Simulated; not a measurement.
# I2 on HfN (111)

Aim: for HfN, adsorb I2 from several starts and take the binding apart.

Program: an electronic-structure code. Level of theory: DFT PBE+D3(BJ), scalar-relativistic, plane waves, PAW. These are calculated values, not measurements.

2 further runs of the same task are left out: 2 set aside as unsound or not needed.

**1. The starting structure**

Symmetry: P3m1, No. 156, trigonal system. The conventional cell has a = 3.194 Å, b = 3.194 Å, c = 22.520 Å, α = 90.00°, β = 90.00°, γ = 120.00°. N (site symmetry 3m) is surrounded by 3 Hf at 2.26 Å. Hf (site symmetry 3m) is surrounded by 6 N at 2.26 Å. N (site symmetry 3m) has 6 Hf at 2.26 to 2.29 Å as nearest neighbours. Hf (site symmetry 3m) is surrounded by 6 N at 2.23 to 2.29 Å. N (site symmetry 3m) is surrounded by 6 Hf at 2.23 to 2.26 Å. Around Hf (site symmetry 3m) lie 3 N at 2.26 Å.

Structure file:

```xyz
24
Lattice="6.3878 0.0000 0.0000 -3.1939 5.5320 0.0000 0.0000 0.0000 22.5195" Properties=species:S:1:pos:R:3 pbc="T T T"
N     0.0000    1.8440    8.0000
N    -1.5970    4.6100    8.0000
N     3.1939    1.8440    8.0000
N     1.5970    4.6100    8.0000
Hf    1.5970    0.9220    9.3039
Hf    0.0000    3.6880    9.3039
Hf    4.7909    0.9220    9.3039
Hf    3.1939    3.6880    9.3039
N     1.5970    2.7660   10.6078
N     3.1939    0.0000   10.6078
N    -1.5970    2.7660   10.6078
N     0.0000    0.0000   10.6078
Hf    3.1939    1.8440   11.9642
Hf    1.5970    4.6100   11.9642
Hf    0.0000    1.8440   11.9642
Hf   -1.5970    4.6100   11.9642
N     3.1939    3.6880   13.2170
N     4.7909    0.9220   13.2170
N     0.0000    3.6880   13.2170
N     1.5970    0.9220   13.2170
Hf   -1.5970    2.7660   14.5289
Hf    0.0000    0.0000   14.5289
Hf    1.5970    2.7660   14.5289
Hf    3.1939    0.0000   14.5289
```

Planes are indexed in the bulk's conventional cell (Fm-3m (No. 225)), a = 4.517 Å, b = 4.517 Å, c = 4.517 Å, α = 90.00°, β = 90.00°, γ = 90.00°.

This (111) slab, 6.5 Å thick as cut, with 16 Å of vacuum, in a 2×2 surface cell; its outer planes are Hf (top) and N (bottom), was relaxed beforehand with its lower half held: -193292.0563 eV, work function 4.49 eV (top face), 8.37 eV (bottom face), dipole along +c 0.758 e·Å per cell.

**2. I2, upright, over a hollow (nearest Hf) site**

input.yaml

```yaml
crystal:
  lattice:
    - [6.3878118675, 0.0, 0.0]
    - [-3.1939059338, 5.5320073519, 0.0]
    - [0.0, 0.0, 27.2835331868]
  atoms:
    - { symbol: "N", position: [0.1666666667, 0.3333333333, 0.2932171557] }
    - { symbol: "N", position: [0.1666666667, 0.8333333333, 0.2932171557] }
    - { symbol: "N", position: [0.6666666667, 0.3333333333, 0.2932171557] }
    - { symbol: "N", position: [0.6666666667, 0.8333333333, 0.2932171557] }
    - { symbol: Hf, position: [0.3333333333, 0.1666666667, 0.3410081302] }
    - { symbol: Hf, position: [0.3333333333, 0.6666666667, 0.3410081302] }
    - { symbol: Hf, position: [0.8333333333, 0.1666666667, 0.3410081302] }
    - { symbol: Hf, position: [0.8333333333, 0.6666666667, 0.3410081302] }
    - { symbol: "N", position: [0.5, 0.5, 0.3887991046] }
    - { symbol: "N", position: [0.5, 0.0, 0.3887991046] }
    - { symbol: "N", position: [0.0, 0.5, 0.3887991046] }
    - { symbol: "N", position: [0.0, 0.0, 0.3887991046] }
    - { symbol: Hf, position: [0.6666666667, 0.3333333333, 0.4385135452] }
    - { symbol: Hf, position: [0.6666666667, 0.8333333333, 0.4385135452] }
    - { symbol: Hf, position: [0.1666666667, 0.3333333333, 0.4385135452] }
    - { symbol: Hf, position: [0.1666666667, 0.8333333333, 0.4385135452] }
    - { symbol: "N", position: [0.8333333333, 0.6666666667, 0.4844306045] }
    - { symbol: "N", position: [0.8333333333, 0.1666666667, 0.4844306045] }
    - { symbol: "N", position: [0.3333333333, 0.6666666667, 0.4844306045] }
    - { symbol: "N", position: [0.3333333333, 0.1666666667, 0.4844306045] }
    - { symbol: Hf, position: [0.0, 0.5, 0.5325138946] }
    - { symbol: Hf, position: [0.0, 0.0, 0.5325138946] }
    - { symbol: Hf, position: [0.5, 0.5, 0.5325138946] }
    - { symbol: Hf, position: [0.5, 0.0, 0.5325138946] }
    - { symbol: I, position: [0.6666666667, 0.8333333333, 0.6725250865] }
    - { symbol: I, position: [0.6666666667, 0.8333333333, 0.7738316138] }
basis:
  ecutwfc: 420
kpoints:
  mp_grid: { grid: [4, 4, 1] }
hamiltonian:
  xc: pbe
  dispersion: d3bj
scf:
  occupations: { method: gaussian, width: 0.1 }
output:
  forces: true
  eigenvalues: true
  write_density: true
  write_potential: true
  elf: true
  volumetric_format: npy
relax:
  adjacent_minimum: "off"
  f_tol: 0.04
  max_steps: 100
  constraints: [{ sites: [0, 1, 2, 3, 4, 5, 6, 7, 8, 9, 10, 11] }]
efield:
  axis: 3
  dipole_correction: true
  ramp_width: 0.04
```

Command:

```console
$ dft run input.yaml --threads 4 --pin off --max-ram 10240MiB --backend cpu --events-out ev --progress --plain --runs-dir out
```

What it wrote:

```text
Warning: RAYON_NUM_THREADS=4 ignored (pool sized by the plan → 4); use --threads N
Engine: dft, x86_64-unknown-linux-gnu
Pseudopotentials: kind: paw
Pseudopotential: N, paw, valence charge 5, recommended cutoff 420 eV (normal), N.paw
Pseudopotential: Hf, paw, valence charge 26, recommended cutoff 420 eV (normal), Hf.paw
Pseudopotential: I, paw, valence charge 17, recommended cutoff 420 eV (normal), I.paw
Functional definition: PBE
  parameter kappa = 0.804
  parameter beta = 0.06672455060314922
  exchange = pbe_x(kappa = kappa, mu = beta*pi^2/3)
  correlation = pbe_c(beta = beta)
Crystal: 26 atoms, lattice volume = 964.130 Å³
Basis set: ecut = 420 eV, 18931 PW (Γ), exchange–correlation on 90×90×384 points (8 copies of the dense FFT grid, shifted against one another)
Bands: 244, of which v1, the nominal top of the filled ones, is band 203 counted from 1 (202 counted from 0)
Symmetry: 6 space group operations
Space group: P3m1 (ITA 156), of the structure as read, at distance tolerance 9.9e-5 Å
k-points: 4 of 16 (time reversal used)
Non-local potential: N, projectors of the file, l = 0: 2, l = 1: 2, l = 2: 1
Non-local potential: Hf, projectors of the file, l = 0: 3, l = 1: 2, l = 2: 2, l = 3: 3
Non-local potential: I, projectors of the file, l = 0: 2, l = 1: 2, l = 2: 2, l = 3: 2
PAW form: soft (Blöchl's): semilocal exchange-correlation on the pseudo side does not see the compensation charge
PAW one-centre angular grid: N, 110 points (default); XC on 64 Gauss nodes
PAW one-centre angular grid: Hf, 590 points (default); XC on 64 Gauss nodes
PAW one-centre angular grid: I, 590 points (default); XC on 64 Gauss nodes
Initial density: superposition of atomic densities (neutral atoms: chi_scale 0, normalization atom), corrected by the library's trained network
Initial wavefunctions: pseudopotential atomic-orbital guess
Functional: x = pbe(κ = 0.804, μ = 0.2195149727645171), c = pbe(β = 0.06672455060314922)
SCF iter   1: F=—  HF=-208319.373019 eV  |F-HF|=—  |Δ(HF+E_count)|=         —  Δρ=1.49e-2  dr2=2.99e1  ethr=1.77e-3  p=0.341 e·Å  D=6.40e-2 V/Å  ΔV_dip=-1.75 eV  dr2_dipole=2.22e1  V_vac-E_F(+/−)=6.20/7.94 eV  ⟨swp⟩=7.0  Hψ=3844  notcnv=0  defer=45
efield: sawtooth ramp at fractional position 0.0135 (placed from the atoms, in the widest stretch of the axis that holds none; the zero of the levels goes with the place), width 0.0400; the density the first Hamiltonian is built on has a dipole p = 0.341 e·Å; the dipole correction subtracts the counter field D = 6.40e-2 V/Å, which shifts the + side's vacuum level by -1.75 eV against the − side's; the planar-averaged density in the ramp window peaks in size at 1.3e-4 e/Å³
preconditioner: auto → LDOS  [metal: Δε(μ)=0.082 eV  Ē_g=16.934 eV  σ=0.100 eV  W_gap=0.43  n_scr=218 (ndim 8)  ℏωp=22.8 eV  f_vac=0.572  D(μ)=15.43/eV (n_scr^D=80)  β→1.0]
SCF iter   2: F=—  HF=-208328.269711 eV  |F-HF|=—  |Δ(HF+E_count)|=    8.90e0  Δρ=7.11e-2  dr2=6.98e2  ethr=1.77e-3  p=0.838 e·Å  D=1.57e-1 V/Å  ΔV_dip=-4.29 eV  dr2_dipole=2.78e2  V_vac-E_F(+/−)=4.76/9.05 eV  ⟨swp⟩=3.2  Hψ=1813  notcnv=0  defer=119  recentre
SCF iter   3: F=—  HF=-208318.940331 eV  |F-HF|=—  |Δ(HF+E_count)|=    9.33e0  Δρ=1.15e-2  dr2=1.87e1  ethr=1.77e-3  p=0.422 e·Å  D=7.91e-2 V/Å  ΔV_dip=-2.16 eV  dr2_dipole=9.09e0  V_vac-E_F(+/−)=5.96/8.12 eV  ⟨swp⟩=2.2  Hψ=1796  notcnv=0  defer=84
SCF iter   4: F=—  HF=-208318.515894 eV  |F-HF|=—  |Δ(HF+E_count)|=   4.24e-1  Δρ=5.49e-3  dr2=6.00e0  ethr=1.77e-3  p=0.475 e·Å  D=8.91e-2 V/Å  ΔV_dip=-2.43 eV  dr2_dipole=3.00e0  V_vac-E_F(+/−)=5.89/8.32 eV  ⟨swp⟩=2.0  Hψ=1135  notcnv=0  defer=110
SCF iter   5: F=—  HF=-208318.408286 eV  |F-HF|=—  |Δ(HF+E_count)|=   1.08e-1  Δρ=9.31e-4  dr2=4.72e-2  ethr=1.48e-3  p=0.511 e·Å  D=9.59e-2 V/Å  ΔV_dip=-2.62 eV  dr2_dipole=3.19e-2  V_vac-E_F(+/−)=5.75/8.36 eV  ⟨swp⟩=1.2  Hψ=847  notcnv=0  defer=119
[... 31 lines left out ...]
  E_kinetic    = 7007.107716
  E_local      = -891498.858577  (includes V_loc(G=0)·N_el)
  E_nonlocal   = -14561.924833
  E_hartree    = 440555.726264
  E_xc         = -4576.109219
  E_vxc        = -4367.167766  (∫ρ·V_xc dr)
  E_paw        = -94282.288706  (= ΣΔE_a)
  E_vpaw       = 16028.143383  (= ΣTr[D̂ρ^β])
  E_aug_tail   = 0.001132  (compensation charges beyond the density's cutoff)
  E_efield     = 0.010208  (sawtooth field / dipole correction)
  E_vefield    = 57.441373  (∫n·V_field dr)
  E_ewald      = 349042.955281
  E_disp       = -6.957166  (pairwise vdW)
  E_smearing   = -0.092969  (= −TS)
  E_closure    = -0.000000  (closes the sum)
  Σ components = -208320.430871   (vs F -208320.430871, Δ=0.00e0)
--- Forces (eV/Å), atoms counted from 1 ---
  atom   1  N      0.00827921    -0.00478000     4.81713938
  atom   2  N     -0.00000000     0.00956001     4.81713938
  atom   3  N     -0.00827921    -0.00478000     4.81713938
  atom   4  N      0.00000000     0.00000000     4.80979035
  atom   5  Hf    -0.00000000    -0.00000000    -6.58211463
  atom   6  Hf     0.01427908     0.00824403    -6.52740247
  atom   7  Hf     0.00000000    -0.01648806    -6.52740247
  atom   8  Hf    -0.01427908     0.00824403    -6.52740247
  atom   9  N     -0.00000000     0.00958853     1.72826302
  atom  10  N      0.00830391    -0.00479426     1.72826302
  atom  11  N      0.00000000     0.00000000     1.68250013
  atom  12  N     -0.00830391    -0.00479426     1.72826302
  atom  13  Hf    -0.00920006    -0.00531165    -0.00328706
  atom  14  Hf    -0.00000000    -0.00000000    -0.01551145
  atom  15  Hf     0.00920006    -0.00531165    -0.00328706
  atom  16  Hf    -0.00000000     0.01062331    -0.00328706
  atom  17  N     -0.00838732     0.00484242     0.02734752
  atom  18  N      0.00000000    -0.00968484     0.02734752
  atom  19  N      0.00838732     0.00484242     0.02734752
  atom  20  N      0.00000000     0.00000000     0.00051837
  atom  21  Hf     0.00000000     0.00000000    -0.02137707
  atom  22  Hf    -0.00995557    -0.00574785    -0.00744936
  atom  23  Hf    -0.00000000     0.01149570    -0.00744936
  atom  24  Hf     0.00995557    -0.00574785    -0.00744936
  atom  25  I     -0.00000000    -0.00000000     0.03376909
  atom  26  I     -0.00000000    -0.00000000    -0.01147097
  max |Σ_I F_I| component: 6.31e-5 eV/Å
--- Band table (eV) ---
[... 4 lines left out ...]
--- Relaxed structure (11 steps of the walk, 11 accepted, 0 SCFs on fresh bases) ---
  F+E_penalty+E_count = -208320.43087107 eV   max|allowed force component| = 3.377e-2 eV/Å
  atoms:
    - { symbol: N, position: [0.16666666666666666, 0.3333333333333333, 0.2932171557] }
    - { symbol: N, position: [0.16666666666666669, 0.8333333333333334, 0.2932171557] }
    - { symbol: N, position: [0.6666666666666664, 0.3333333333333333, 0.2932171557] }
    - { symbol: N, position: [0.6666666666666667, 0.8333333333333335, 0.2932171557] }
    - { symbol: Hf, position: [0.3333333333333333, 0.16666666666666674, 0.3410081302] }
    - { symbol: Hf, position: [0.33333333333333337, 0.6666666666666667, 0.3410081302] }
    - { symbol: Hf, position: [0.8333333333333331, 0.16666666666666674, 0.3410081302] }
    - { symbol: Hf, position: [0.8333333333333333, 0.6666666666666667, 0.3410081302] }
    - { symbol: N, position: [0.5, 0.5000000000000001, 0.3887991046] }
    - { symbol: N, position: [0.4999999999999999, 2.5620531338342475e-17, 0.3887991046] }
    - { symbol: N, position: [5.551115123125783e-17, 0.5, 0.3887991046] }
    - { symbol: N, position: [-3.843079700690787e-17, 2.5620531337938578e-17, 0.3887991046] }
    - { symbol: Hf, position: [0.6662120085934713, 0.33310600429673576, 0.43818165565678246] }
    - { symbol: Hf, position: [0.6666666666666667, 0.8333333333333335, 0.43870823984941426] }
    - { symbol: Hf, position: [0.16689399570326421, 0.3331060042967358, 0.43818165565678246] }
    - { symbol: Hf, position: [0.1668939957032643, 0.8337879914065286, 0.43818165565678246] }
    - { symbol: N, position: [0.8330316706759198, 0.6669683293240803, 0.48487139824654735] }
    - { symbol: N, position: [0.8330316706759195, 0.16606334135183964, 0.48487139824654735] }
    - { symbol: N, position: [0.3339366586481604, 0.6669683293240802, 0.48487139824654735] }
    - { symbol: N, position: [0.3333333333333333, 0.16666666666666674, 0.48376390495534755] }
    - { symbol: Hf, position: [5.551115123125783e-17, 0.5, 0.532379808357669] }
    - { symbol: Hf, position: [0.0066084313297752545, 0.0033042156648876724, 0.5325544428553165] }
    - { symbol: Hf, position: [0.4966957843351123, 0.4933915686702247, 0.5325544428553165] }
    - { symbol: Hf, position: [0.49669578433511224, 0.003304215664887672, 0.5325544428553165] }
    - { symbol: I, position: [0.6666666666666667, 0.8333333333333335, 0.6151047910927195] }
    - { symbol: I, position: [0.6666666666666667, 0.8333333333333335, 0.728889130043854] }
```

Wall time 18 min (4 threads of Intel Xeon at 2.50GHz (Skylake/Cascade Lake), shared host); peak memory 3.5 GiB.

The steps of the relaxation:

| step | E - E(step 1) (eV/cell) | largest force component (eV/Å) |
| --- | --- | --- |
| 1 | 0.0000 | 0.8399 |
| 2 | -0.2084 | 1.0048 |
| 3 | -0.4483 | 1.2167 |
| 4 | -0.7353 | 1.4394 |
| 5 | -1.0518 | 1.5039 |
| 6 | -1.3703 | 1.4096 |
| 7 | -1.6576 | 1.0686 |
| 8 | -1.8620 | 0.4173 |
| 9 | -1.9790 | 0.3344 |
| 10 | -2.0306 | 0.0973 |
| 11 | -2.0376 | 0.0338 |

Step 1 is the start.

The cell repeats along c, and a dipole correction in the vacuum removes the field between the copies.

Atoms 1, 2, 3, 4, 5, 6, 7, 8, 9, 10, 11, 12 (counted from 1; the input counts from 0) are held at their places.

This gives work function 6.64 eV (top face), 8.33 eV (bottom face); dipole along +c 0.330 e·Å per cell.

Plane-averaged electrostatic potential energy of an electron across the slab, counted from the Fermi level:

z (Å), V (eV) and a bar:
```
     2.27       8.33 ##############################
     2.84       8.33 ##############################
     3.13       8.33 ##############################
     3.69       8.33 ##############################
     4.26       8.33 ##############################
     4.55       8.33 ##############################
     5.12       8.33 ##############################
     5.68       8.32 ##############################
     6.25       8.28 ##############################
     6.54       8.19 ##############################
     7.11       7.30 #############################
     7.67       0.33 ####################
     7.96      -3.81 ##############
     8.53      -5.76 ############
     9.09     -12.29 ###
     9.38     -13.14 ##
     9.95      -8.86 ########
    10.52      -9.05 #######
    10.80      -8.61 ########
    11.37      -9.87 ######
    11.94     -14.64 
    12.50     -11.01 #####
    12.79      -9.15 #######
    13.36      -9.46 #######
    13.93      -9.71 ######
    14.21     -12.84 ##
    14.78     -13.21 ##
    15.35      -4.82 #############
    15.63      -1.25 #################
    16.20       0.45 ####################
    16.77       1.60 #####################
    17.34       1.92 ######################
    17.62       2.92 #######################
    18.19       4.88 #########################
    18.76       5.14 ##########################
    19.04       4.43 #########################
    19.61       3.95 ########################
    20.18       4.07 ########################
    20.46       4.15 #########################
    21.03       5.90 ###########################
    21.60       6.50 ############################
    21.88       6.58 ############################
    22.45       6.63 ############################
    23.02       6.64 ############################
    23.59       6.64 ############################
    23.87       6.64 ############################
    24.44       6.64 ############################
    25.01       6.64 ############################
    25.29       6.64 ############################
    25.86       6.64 ############################
```

Density in a lattice plane of the grid's cell (edges 6.39 and 27.28 Å, at 0.833 of the third edge), which holds N and Hf and I.

Ten even steps from '0' (0.00 e/Å³) to '9' (21.59 e/Å³):
```
000000
000000
000000
000000
000020
000000
000000
000040
000000
000000
090090
000000
000000
010010
000000
000000
000000
000000
000000
000000
```
Columns run along the first of these edges and rows up along the second, over one cell in 6 and 20 even steps from the bottom left corner. Atoms in the plane (fractional): N at (0.17, 0.29), N at (0.67, 0.29), Hf at (0.67, 0.44), Hf at (0.17, 0.44), I at (0.67, 0.62), I at (0.67, 0.73).

ELF in the same plane.

Ten even steps from '0' (0.00) to '9' (0.83):
```
000000
000000
000000
000343
404959
303968
000676
151838
292161
333333
192192
525525
142142
626626
171171
000000
000000
000000
000000
000000
```
Columns run along the first of these edges and rows up along the second, over one cell in 6 and 20 even steps from the bottom left corner. Atoms in the plane (fractional): N at (0.17, 0.29), N at (0.67, 0.29), Hf at (0.67, 0.44), Hf at (0.17, 0.44), I at (0.67, 0.62), I at (0.67, 0.73).

Both are smooth fields of the valence electrons: close to the nuclei they are not physical.

Outside the cores ELF peaks at 0.86 beside N, off the lines to its neighbours, 0.7 Å from N; 0.83 in the shell around N, 0.7 Å from N; 0.82 beside I, off the lines to its neighbours, 1.4 Å from I.

(Continued in part 2 of 4.)
